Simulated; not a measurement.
**AlSiN: one candidate of a structure search**

The task: take a trial cell of AlSiN to zero force and stress.

Program: an electronic-structure code. Level of theory: DFT PBE, scalar-relativistic, plane waves, PAW. These are calculated values, not measurements.

**1. The starting structure**

It takes space group Pmmm (No. 47, orthorhombic). Conventional cell: a = 3.342 Å, b = 3.365 Å, c = 3.391 Å, α = 90.00°, β = 90.00°, γ = 90.00°. Al (site symmetry mmm) has 2 N at 1.70 Å and 4 Si at 2.37 Å in its first shell of neighbours. Around Si (site symmetry mmm) lie 4 Al at 2.37 Å. Around N (site symmetry mmm) lie 2 Al at 1.70 Å.

Structure file:

```xyz
3
Lattice="3.3424 0.0000 0.0000 0.0000 3.3654 0.0000 0.0000 0.0000 3.3912" Properties=species:S:1:pos:R:3 pbc="T T T"
Al    1.6712    1.6827    0.0000
Si    0.0000    0.0000    0.0000
N     1.6712    1.6827    1.6956
```

A structure generator made this guess: species swapped into a database cell of TbCoC (Pmmm, No. 47), with Si on the Tb sites, N on the Co sites and Al on the C sites. The dimensions are guesses.

**2. Probe: one point on a coarse mesh**

input.yaml reads:

```yaml
crystal:
  lattice:
    - [3.34244582, 0.0, 0.0]
    - [0.0, 3.36543634, 0.0]
    - [0.0, 0.0, 3.39120826]
  atoms:
    - { symbol: Al, position: [0.5, 0.5, 0.0] }
    - { symbol: Si, position: [0.0, 0.0, 0.0] }
    - { symbol: "N", position: [0.5, 0.5, 0.5] }
basis:
  ecutwfc: 420
kpoints:
  mp_grid: { grid: [6, 6, 6] }
hamiltonian:
  xc: pbe
scf:
  occupations: { method: gaussian, width: 0.1 }
  lower_state_search: "off"
output:
  forces: true
  stress: true
  eigenvalues: true
```

Started as:

```bash
dft run input.yaml --threads 1 --pin off --max-ram 2560MiB --backend cpu --events-out ev --progress --plain --runs-dir out
```

What it wrote, cut to the lines that bear on the results:

```text
[...]
SCF converged after 6 iterations
Free energy (F): -1554.137676 eV
[...]
E sigma→0 (E₀):  -1554.135001 eV
Entropy (-TS):   -0.005349 eV (-1.783 meV/atom)
Fermi energy:    7.995629 eV
[...]
--- Forces (eV/Å), atoms counted from 1 ---
  atom   1  Al    -0.00000000     0.00000000     0.00000000
  atom   2  Si     0.00000000     0.00000000     0.00000000
  atom   3  N     -0.00000000     0.00000000     0.00000000
[...]
--- Stress (GPa, compression-positive) ---
       28.678567       0.000000       0.000000
        0.000000      28.775265       0.000000
        0.000000       0.000000      40.268663
  P = ⅓ Tr σ = 32.5742 GPa (325.742 kbar)
--- Band table (eV; the first three rows and the last of 64) ---
  k-point 0: bands = ["-7.5015", "-0.1402", "3.3502", "5.0654", "5.1648", "10.6421", "11.1639", "11.2335", "11.8159", "11.8388"]
[...]
```

It took 3.6 s on 1 thread of Intel Xeon at 2.50GHz (Skylake/Cascade Lake), shared host; peak memory 0.33 GiB.

The probe gives pressure 32.6 GPa, largest force 0.00 eV/Å, gap on this mesh none (metal). A cheap, loose relaxation comes first.

**3. Spin check on a coarse mesh**

Changes to input.yaml since step 2:

```diff
@@ -8,3 +8,3 @@
     - { symbol: Si, position: [0.0, 0.0, 0.0] }
-    - { symbol: "N", position: [0.5, 0.5, 0.5] }
+    - { symbol: "N", position: [0.5, 0.5, 0.5], spin: 1.0 }
 basis:
@@ -22 +22,4 @@
   eigenvalues: true
+  populations: true
+magnetization:
+  spin_polarized: true
```

Started as:

```bash
dft run input.yaml --threads 1 --pin off --max-ram 2560MiB --backend cpu --events-out ev --progress --plain --runs-dir out
```

What it wrote, cut to the lines that bear on the results:

```text
[...]
SCF converged after 17 iterations
Magnetization: -0.0000 μB (6.0000 up, 6.0000 down)
Absolute magnetization: 0.0000 μB (∫|ρ↑−ρ↓|, with the PAW one-centre terms)
Spin contamination: 0.0000 ħ² per cell (⟨S²⟩ above its minimum at these occupations)
Per-site moments (μB) at R_I (Å): [(-2.583797180104565e-8, 0.699436703625), (-3.868253290675306e-7, 0.9782884694880225), (-2.6082054408361474e-7, 0.699436703625)]
[...]
        0.000000       0.000000      40.268946
  P = ⅓ Tr σ = 32.5741 GPa (325.741 kbar)
--- Band table (eV; the first three rows and the last of 128) ---
  k-point 0 ↑: bands = ["-7.5014", "-0.1402", "3.3502", "5.0654", "5.1648", "10.6421", "11.1639", "11.2335", "11.8160", "11.8387", "17.8275"]
[...]
--- Löwdin populations: 3 sites ---
  site symbol       q [e]    m [muB]
     0     Al      2.3601    -0.0000
     1     Si      3.6774    -0.0000
     2      N      5.7899    -0.0000
  spilling = 0.014382 (of n_electrons = 12.000000)
```

It took 15 s on 1 thread of Intel Xeon at 2.50GHz (Skylake/Cascade Lake), shared host; peak memory 0.35 GiB.

By site:

| atom | Löwdin electrons |
| --- | --- |
| Al1 | 2.36 |
| Si2 | 3.68 |
| N3 | 5.79 |

The Löwdin counts miss 0.17 of the 12 electrons, which the atomic orbitals do not span, so they are no charges.

The same cell is solved with trial moments on N. The largest site moment that stays is 0.00 μB and the cell's total 0.00 μB. The workflow keeps spin only above 0.25 μB on a site, so the next run goes without spin.

**4. Coarse relaxation**

Changes to input.yaml since step 3:

```diff
@@ -8,3 +8,3 @@
     - { symbol: Si, position: [0.0, 0.0, 0.0] }
-    - { symbol: "N", position: [0.5, 0.5, 0.5], spin: 1.0 }
+    - { symbol: "N", position: [0.5, 0.5, 0.5] }
 basis:
@@ -22,4 +22,6 @@
   eigenvalues: true
-  populations: true
-magnetization:
-  spin_polarized: true
+relax:
+  adjacent_minimum: "off"
+  f_tol: 0.04
+  max_steps: 70
+  cell: { stress_tol: 0.4 }
```

Started as:

```bash
dft run input.yaml --threads 1 --pin off --max-ram 2560MiB --backend cpu --events-out ev --progress --plain --runs-dir out
```

What it wrote:

```text
Warning: RAYON_NUM_THREADS=1 ignored (pool sized by the plan → 1); use --threads N
Engine: dft, x86_64-unknown-linux-gnu
Pseudopotentials: kind: paw
Pseudopotential: Al, paw, valence charge 3, recommended cutoff 420 eV (normal), Al.paw
Pseudopotential: Si, paw, valence charge 4, recommended cutoff 420 eV (normal), Si.paw
Pseudopotential: N, paw, valence charge 5, recommended cutoff 420 eV (normal), N.paw
Functional definition: PBE
  parameter kappa = 0.804
  parameter beta = 0.06672455060314922
  exchange = pbe_x(kappa = kappa, mu = beta*pi^2/3)
  correlation = pbe_c(beta = beta)
Crystal: 3 atoms, lattice volume = 38.147 Å³
Basis set: ecut = 420 eV, 739 PW (Γ), exchange–correlation on 48×48×48 points (8 copies of the dense FFT grid, shifted against one another)
Bands: 10, of which v1, the nominal top of the filled ones, is band 6 counted from 1 (5 counted from 0)
Symmetry: 8 space group operations
Space group: Pmmm (ITA 47), of the structure as read, at distance tolerance 3.4e-5 Å
k-points: 64 of 216
Non-local potential: Al, projectors of the file, l = 0: 2, l = 1: 2, l = 2: 1
Non-local potential: Si, projectors of the file, l = 0: 2, l = 1: 2, l = 2: 2
Non-local potential: N, projectors of the file, l = 0: 2, l = 1: 2, l = 2: 1
PAW form: soft (Blöchl's): semilocal exchange-correlation on the pseudo side does not see the compensation charge
PAW one-centre angular grid: Al, 110 points (default); XC on 64 Gauss nodes
PAW one-centre angular grid: Si, 110 points (default); XC on 64 Gauss nodes
PAW one-centre angular grid: N, 110 points (default); XC on 64 Gauss nodes
Initial density: superposition of atomic densities (neutral atoms: chi_scale 0, normalization atom), corrected by the library's trained network
Initial wavefunctions: pseudopotential atomic-orbital guess
Functional: x = pbe(κ = 0.804, μ = 0.2195149727645171), c = pbe(β = 0.06672455060314922)
SCF iter   1: F=—  HF=-1554.164228 eV  |F-HF|=—  |Δ(HF+E_count)|=         —  Δρ=1.54e-2  dr2=1.19e-1  ethr=1.77e-3  ⟨swp⟩=6.2  Hψ=4809  notcnv=0
preconditioner: auto → none  [insulator: Δε(μ)=0.164 eV  Ē_g=9.926 eV  σ=0.100 eV  W_gap=0.55  n_scr=6 (ndim 8)  ℏωp=20.8 eV  f_vac=0.000  D(μ)=0.70/eV (n_scr^D=0)  ε∞_Penn≈5.4]
SCF iter   2: F=—  HF=-1554.139787 eV  |F-HF|=—  |Δ(HF+E_count)|=   2.44e-2  Δρ=5.26e-3  dr2=1.45e-2  ethr=9.88e-4  ⟨swp⟩=1.1  Hψ=1161  notcnv=0
SCF iter   3: F=—  HF=-1554.137203 eV  |F-HF|=—  |Δ(HF+E_count)|=   2.58e-3  Δρ=6.00e-4  dr2=7.00e-5  ethr=1.21e-4  ⟨swp⟩=1.9  Hψ=903  notcnv=0
SCF iter   4: F=—  HF=-1554.137673 eV  |F-HF|=—  |Δ(HF+E_count)|=   4.70e-4  Δρ=1.10e-4  dr2=3.19e-6  ethr=5.83e-7  ⟨swp⟩=2.1  Hψ=991  notcnv=0
SCF iter   5: F=—  HF=-1554.137676 eV  |F-HF|=—  |Δ(HF+E_count)|=   2.28e-6  Δρ=2.15e-5  dr2=1.49e-7  ethr=2.66e-8  ⟨swp⟩=2.6  Hψ=1046  notcnv=0
SCF iter   6: F=-1554.137676 eV  HF=-1554.137676 eV  |F-HF|=2.81e-10  |Δ(HF+E_count)|=   6.17e-8  Δρ=2.99e-6  dr2=2.77e-9  ethr=8.33e-10  ⟨swp⟩=5.4  Hψ=3158  notcnv=0
SCF 1 converged in 6 iterations: F = -1554.137676 eV  dr2 = 2.77e-9
relax step   1: F+E_penalty+E_count = -1554.13767564 eV  Δ(F+E_penalty+E_count) = +0.000e0 eV  max|allowed force component| = 8.415e-30 eV/Å  Δτ_max = 0.0000 Å  P = +32.574 GPa  Ω = 38.147 Å³  (6 SCF iters, dr2 threshold 1.00e-7 eV, accepted)
Crystal: 3 atoms, lattice volume = 42.931 Å³
Basis set: ecut = 420 eV, 839 PW (Γ), exchange–correlation on 48×48×48 points (8 copies of the dense FFT grid, shifted against one another)
Initial density: handed on by an earlier stage of this run
Initial wavefunctions: those handed on with the density
iter 1 solved again at ethr=1.33e-3 eV; its pass at ethr=3.10e-3 eV (dr2=1.60e-1 eV) is discarded
SCF iter   1: F=—  HF=-1554.792434 eV  |F-HF|=—  |Δ(HF+E_count)|=         —  Δρ=1.59e-2  dr2=1.60e-1  ethr=1.33e-3  ⟨swp⟩=1.0  Hψ=5521  notcnv=0
preconditioner: auto → none  [metal: Δε(μ)=0.086 eV  Ē_g=9.349 eV  σ=0.100 eV  W_gap=0.45  n_scr=6 (ndim 8)  ℏωp=19.6 eV  f_vac=0.000  D(μ)=1.45/eV (n_scr^D=6)]
SCF iter   2: F=—  HF=-1554.758131 eV  |F-HF|=—  |Δ(HF+E_count)|=   3.43e-2  Δρ=5.85e-3  dr2=2.04e-2  ethr=1.33e-3  ⟨swp⟩=1.9  Hψ=798  notcnv=0
SCF iter   3: F=—  HF=-1554.753745 eV  |F-HF|=—  |Δ(HF+E_count)|=   4.39e-3  Δρ=8.83e-4  dr2=2.30e-4  ethr=1.70e-4  ⟨swp⟩=1.9  Hψ=895  notcnv=0
SCF iter   4: F=—  HF=-1554.754221 eV  |F-HF|=—  |Δ(HF+E_count)|=   4.76e-4  Δρ=1.35e-4  dr2=4.37e-6  ethr=1.92e-6  ⟨swp⟩=2.3  Hψ=1090  notcnv=0
iter 5 did not close the SCF: its close was put off for the readings that it lacked (scf_convergence_deferred on its scf_iter line)
SCF iter   5: F=-1554.754227 eV  HF=-1554.754227 eV  |F-HF|=8.21e-8  |Δ(HF+E_count)|=   5.81e-6  Δρ=1.94e-5  dr2=1.03e-7  ethr=3.64e-8  ⟨swp⟩=2.3  Hψ=1004  notcnv=0
SCF iter   6: F=-1554.754227 eV  HF=-1554.754227 eV  |F-HF|=1.54e-10  |Δ(HF+E_count)|=   1.08e-7  Δρ=3.35e-6  dr2=4.55e-9  ethr=8.62e-10  ⟨swp⟩=2.9  Hψ=2738  notcnv=0
SCF 2 converged in 6 iterations: F = -1554.754227 eV  dr2 = 4.55e-9
relax step   2: F+E_penalty+E_count = -1554.75422712 eV  Δ(F+E_penalty+E_count) = -6.166e-1 eV  max|allowed force component| = 6.436e-29 eV/Å  Δτ_max = 0.0000 Å  P = +13.118 GPa  Ω = 42.931 Å³  energy of the carried Pulay correction = -7.076e-3 eV  (6 SCF iters, dr2 threshold 3.00e-7 eV, accepted)
Crystal: 3 atoms, lattice volume = 46.764 Å³
Basis set: ecut = 420 eV, 915 PW (Γ), exchange–correlation on 48×48×48 points (8 copies of the dense FFT grid, shifted against one another)
iter 1 solved again at ethr=7.95e-4 eV; its pass at ethr=3.10e-3 eV (dr2=9.54e-2 eV) is discarded
SCF iter   1: F=—  HF=-1554.946117 eV  |F-HF|=—  |Δ(HF+E_count)|=         —  Δρ=1.15e-2  dr2=9.32e-2  ethr=7.95e-4  ⟨swp⟩=1.0  Hψ=5439  notcnv=0
preconditioner: auto → none  [metal: Δε(μ)=0.014 eV  Ē_g=8.974 eV  σ=0.100 eV  W_gap=0.08  n_scr=6 (ndim 8)  ℏωp=18.8 eV  f_vac=0.000  D(μ)=2.01/eV (n_scr^D=18)]
SCF iter   2: F=—  HF=-1554.928803 eV  |F-HF|=—  |Δ(HF+E_count)|=   1.73e-2  Δρ=4.59e-3  dr2=1.41e-2  ethr=7.77e-4  ⟨swp⟩=1.2  Hψ=652  notcnv=0
SCF iter   3: F=—  HF=-1554.926112 eV  |F-HF|=—  |Δ(HF+E_count)|=   2.69e-3  Δρ=6.18e-4  dr2=1.25e-4  ethr=1.17e-4  ⟨swp⟩=1.8  Hψ=825  notcnv=0
SCF iter   4: F=—  HF=-1554.926514 eV  |F-HF|=—  |Δ(HF+E_count)|=   4.02e-4  Δρ=1.15e-4  dr2=3.14e-6  ethr=1.04e-6  ⟨swp⟩=2.2  Hψ=1040  notcnv=0
iter 5 did not close the SCF: its close was put off for the readings that it lacked (scf_convergence_deferred on its scf_iter line)
SCF iter   5: F=-1554.926520 eV  HF=-1554.926520 eV  |F-HF|=1.61e-7  |Δ(HF+E_count)|=   5.52e-6  Δρ=2.07e-5  dr2=1.10e-7  ethr=2.62e-8  ⟨swp⟩=2.2  Hψ=1003  notcnv=0
SCF iter   6: F=-1554.926520 eV  HF=-1554.926520 eV  |F-HF|=2.68e-9  |Δ(HF+E_count)|=   1.86e-7  Δρ=2.82e-6  dr2=2.18e-9  ethr=9.20e-10  ⟨swp⟩=2.8  Hψ=2747  notcnv=0
SCF 3 converged in 6 iterations: F = -1554.926520 eV  dr2 = 2.18e-9
relax step   3: F+E_penalty+E_count = -1554.92651987 eV  Δ(F+E_penalty+E_count) = -1.723e-1 eV  max|allowed force component| = 3.287e-31 eV/Å  Δτ_max = 0.0000 Å  P = +2.818 GPa  Ω = 46.764 Å³  energy of the carried Pulay correction = -1.217e-2 eV  (6 SCF iters, dr2 threshold 3.00e-7 eV, accepted)
[... from here on, the SCF cycles and remarks between the steps are left out ...]
relax step   4: F+E_penalty+E_count = -1554.93768585 eV  Δ(F+E_penalty+E_count) = -1.117e-2 eV  max|allowed force component| = 9.072e-30 eV/Å  Δτ_max = 0.0000 Å  P = +0.257 GPa  Ω = 48.060 Å³  energy of the carried Pulay correction = -1.380e-2 eV  (6 SCF iters, dr2 threshold 3.00e-7 eV, accepted)
relax step   5: F+E_penalty+E_count = -1554.93787508 eV  Δ(F+E_penalty+E_count) = -1.892e-4 eV  max|allowed force component| = 1.431e-29 eV/Å  Δτ_max = 0.0000 Å  P = -0.049 GPa  Ω = 48.278 Å³  energy of the carried Pulay correction = -1.407e-2 eV  (6 SCF iters, dr2 threshold 3.00e-7 eV, accepted)
relax step   6: F+E_penalty+E_count = -1554.98625311 eV  Δ(F+E_penalty+E_count) = -4.838e-2 eV  max|allowed force component| = 1.565e-29 eV/Å  Δτ_max = 0.0000 Å  P = +1.148 GPa  Ω = 48.278 Å³  stress off target by 1.49e0 GPa  SCF on the basis re-selected at this cell (its energy is not comparable with the rows above)  (6 SCF iters)
relax step   7: F+E_penalty+E_count = -1554.99114228 eV  Δ(F+E_penalty+E_count) = -4.889e-3 eV  max|allowed force component| = 2.268e-30 eV/Å  Δτ_max = 0.0000 Å  P = +0.467 GPa  Ω = 48.823 Å³  energy of the carried Pulay correction = -7.469e-4 eV  (6 SCF iters, dr2 threshold 3.00e-7 eV, accepted)
relax step   8: F+E_penalty+E_count = -1555.00113769 eV  Δ(F+E_penalty+E_count) = -9.995e-3 eV  max|allowed force component| = 2.268e-30 eV/Å  Δτ_max = 0.0000 Å  P = -0.494 GPa  Ω = 49.384 Å³  energy of the carried Pulay correction = -1.580e-3 eV  (6 SCF iters, dr2 threshold 3.00e-7 eV, accepted)
relax step   9: F+E_penalty+E_count = -1554.99956215 eV  Δ(F+E_penalty+E_count) = +1.576e-3 eV  max|allowed force component| = 1.643e-31 eV/Å  Δτ_max = 0.0000 Å  P = -1.138 GPa  Ω = 49.434 Å³  energy of the carried Pulay correction = -1.649e-3 eV  (6 SCF iters, dr2 threshold 3.00e-7 eV, rejected (line search))
relax step  10: F+E_penalty+E_count = -1555.00661906 eV  Δ(F+E_penalty+E_count) = -5.481e-3 eV  max|allowed force component| = 5.916e-31 eV/Å  Δτ_max = 0.0000 Å  P = -0.200 GPa  Ω = 48.909 Å³  energy of the carried Pulay correction = -8.664e-4 eV  (6 SCF iters, accepted)
Basis set: ecut = 420 eV, 949 PW (Γ), exchange–correlation on 48×54×48 points (8 copies of the dense FFT grid, shifted against one another)
iter 1 solved again at ethr=4.25e-7 eV; its pass at ethr=3.10e-3 eV (dr2=5.10e-5 eV) is discarded
SCF iter   1: F=—  HF=-1555.012404 eV  |F-HF|=—  |Δ(HF+E_count)|=         —  Δρ=4.11e-4  dr2=1.24e-5  ethr=4.25e-7  ⟨swp⟩=2.9  Hψ=6409  notcnv=0
preconditioner: auto → none  [metal: Δε(μ)=0.016 eV  Ē_g=8.819 eV  σ=0.100 eV  W_gap=0.09  n_scr=6 (ndim 8)  ℏωp=18.4 eV  f_vac=0.000  D(μ)=1.17/eV (n_scr^D=6)]
SCF iter   2: F=—  HF=-1555.012962 eV  |F-HF|=—  |Δ(HF+E_count)|=   5.57e-4  Δρ=2.02e-4  dr2=2.24e-6  ethr=1.04e-7  ⟨swp⟩=2.1  Hψ=980  notcnv=0
SCF iter   3: F=—  HF=-1555.012989 eV  |F-HF|=—  |Δ(HF+E_count)|=   2.69e-5  Δρ=1.89e-5  dr2=2.97e-8  ethr=1.87e-8  ⟨swp⟩=2.0  Hψ=1019  notcnv=0
SCF iter   4: F=—  HF=-1555.012989 eV  |F-HF|=—  |Δ(HF+E_count)|=   8.26e-7  Δρ=2.68e-6  dr2=2.06e-9  ethr=2.48e-10  ⟨swp⟩=2.0  Hψ=1026  notcnv=0
iter 5 did not close the SCF: its close was put off for the readings that it lacked (scf_convergence_deferred on its scf_iter line)
SCF iter   5: F=-1555.012989 eV  HF=-1555.012989 eV  |F-HF|=1.02e-10  |Δ(HF+E_count)|=   2.70e-9  Δρ=4.96e-7  dr2=4.30e-11  ethr=1.72e-11  ⟨swp⟩=2.5  Hψ=1022  notcnv=0
SCF iter   6: F=-1555.012989 eV  HF=-1555.012989 eV  |F-HF|=2.27e-12  |Δ(HF+E_count)|=  1.12e-10  Δρ=8.72e-8  dr2=1.23e-12  ethr=1.00e-12  ⟨swp⟩=1.3  Hψ=1957  notcnv=0
SCF 11 converged in 6 iterations: F = -1555.012989 eV  dr2 = 1.23e-12
relax step  11: F+E_penalty+E_count = -1555.01298942 eV  Δ(F+E_penalty+E_count) = -6.370e-3 eV  max|allowed force component| = 6.574e-31 eV/Å  Δτ_max = 0.0000 Å  P = -0.076 GPa  Ω = 48.909 Å³  stress off target by 4.00e-1 GPa  SCF on the basis re-selected at this cell (its energy is not comparable with the rows above)  (6 SCF iters)
basis re-selected at this cell: Δ(F+E_penalty+E_count) = -6.370e-3 eV, ΔP = +0.124 GPa vs the last step (what re-selecting the basis moved, of the pressure what is left beyond the Pulay correction that the steps carried, after the strain that the cell walked since its last selection, with what the two solves' SCF thresholds leave and, on support functions, any second-order correction that the steps lacked; it is no measure of the basis error at this ecutwfc). The dense FFT grid was sized anew with the basis: this SCF ran on 24×27×24 points, the steps before it on 25×25×24, so part of this shift can come from that change (see relax.cell in the input reference). This SCF's stress stands 4.00e-1 GPa from its target on what of the cell is left free (relax.cell.stress_tol is 4.00e-1 GPa) and its largest allowed force component is 6.57e-31 eV/Å (relax.f_tol is 4.00e-2 eV/Å): within both
SCF converged after 6 iterations
Free energy (F): -1555.012989 eV
Harris-Foulkes:  -1555.012989 eV  (|F-HF|=2.27e-12)
Internal energy: -1555.007134 eV  (E = F + TS)
E sigma→0 (E₀):  -1555.010062 eV
Entropy (-TS):   -0.005856 eV (-1.952 meV/atom)
Fermi energy:    5.384308 eV
--- Per-component energies (eV) ---
  E_band       = 0.735542
  E_kinetic    = 188.349933
  E_local      = -292.745689  (includes V_loc(G=0)·N_el)
  E_nonlocal   = 82.927960
  E_hartree    = 97.515673
  E_xc         = -152.698428
  E_vxc        = -148.754225  (∫ρ·V_xc dr)
  E_paw        = -1106.330371  (= ΣΔE_a)
  E_vpaw       = -24.073874  (= ΣTr[D̂ρ^β])
  E_aug_tail   = 0.000094  (compensation charges beyond the density's cutoff)
  E_ewald      = -372.026305
  E_smearing   = -0.005856  (= −TS)
  E_closure    = -0.000000  (closes the sum)
  Σ components = -1555.012989   (vs F -1555.012989, Δ=0.00e0)
--- Forces (eV/Å), atoms counted from 1 ---
  atom   1  Al     0.00000000     0.00000000     0.00000000
  atom   2  Si     0.00000000     0.00000000     0.00000000
  atom   3  N      0.00000000     0.00000000     0.00000000
  max |Σ_I F_I| component: 1.97e-30 eV/Å
--- Stress (GPa, compression-positive) ---
       -0.399831       0.000000       0.000000
        0.000000       0.332113      -0.000000
        0.000000      -0.000000      -0.160611
  P = ⅓ Tr σ = -0.0761 GPa (-0.761 kbar)
--- Band table (eV; the first three rows and the last of 64) ---
  k-point 0: bands = ["-8.8981", "-2.5139", "1.4040", "2.0609", "3.7514", "7.3834", "7.5874", "8.4375", "8.4813", "9.6785"]
  k-point 1: bands = ["-8.7276", "-2.8032", "1.3617", "2.3015", "3.9202", "6.8536", "6.9712", "8.1873", "8.2843", "10.4805"]
  k-point 2: bands = ["-8.3232", "-3.5189", "1.6729", "2.9964", "4.3419", "5.1701", "5.6201", "7.5683", "9.0902", "11.7843"]
  k-point 63: bands = ["-7.7080", "-0.3480", "-0.1377", "2.3101", "2.6073", "2.9443", "3.2046", "4.8970", "9.8830", "12.9951"]
--- Relaxed structure (9 steps of the walk, 8 accepted, 2 SCFs on fresh bases) ---
  F+E_penalty+E_count = -1555.01298942 eV   max|allowed force component| = 6.574e-31 eV/Å   (the final SCF, on the basis selected at the relaxed cell)
  cell:  # Å, volume = 48.9086 Å³
    - [3.4326206107192077, 0.0, 0.0]
    - [0.0, 4.006690113162605, 0.0]
    - [0.0, 0.0, 3.55610078936318]
  atoms:
    - { symbol: Al, position: [0.49999999999999994, 0.5, 0.0] }
    - { symbol: Si, position: [1.22908469576023e-33, 0.0, 0.0] }
    - { symbol: N, position: [0.49999999999999994, 0.5, 0.5] }
```

Wall time 51 s (1 thread of Intel Xeon at 2.50GHz (Skylake/Cascade Lake), shared host); peak memory 0.36 GiB.

The steps of the relaxation:

| step | energy from step 1 (eV/cell) | largest force component (eV/Å) | pressure (GPa) | volume (Å³) |
| --- | --- | --- | --- | --- |
| 1 | 0.0000 | 0.0000 | 32.57 | 38.15 |
| 2 | -0.6166 | 0.0000 | 13.12 | 42.93 |
| 3 | -0.7888 | 0.0000 | 2.82 | 46.76 |
| 4 | -0.8000 | 0.0000 | 0.26 | 48.06 |
| 5 | -0.8002 | 0.0000 | -0.05 | 48.28 |
| 6 | -0.8486 | 0.0000 | 1.15 | 48.28 |
| 7 | -0.8535 | 0.0000 | 0.47 | 48.82 |
| 8 | -0.8635 | 0.0000 | -0.49 | 49.38 |
| 9 | -0.8619 | 0.0000 | -1.14 | 49.43 |
| 10 | -0.8689 | 0.0000 | -0.20 | 48.91 |
| 11 | -0.8753 | 0.0000 | -0.08 | 48.91 |

Step 1 is the start. Steps 6, 11 each repeat the geometry before them on a plane-wave basis chosen anew, so the energy can jump there without any move. Step 9 was tried and not accepted.

|  | before | after | change |
| --- | --- | --- | --- |
| a (Å) | 3.342 | 3.433 | +2.7 % |
| b (Å) | 3.365 | 4.007 | +19.1 % |
| c (Å) | 3.391 | 3.556 | +4.9 % |
| volume (Å³/atom) | 12.72 | 16.30 | +28.2 % |
| shortest distance (Å) | 1.696 | 1.778 | +4.9 % |
| space group (0.01 Å) | Pmmm | Pmmm | same |

The run keeps the 8 symmetry operations of the start, so it could not have lowered the symmetry.

[end of part 1 of 3]
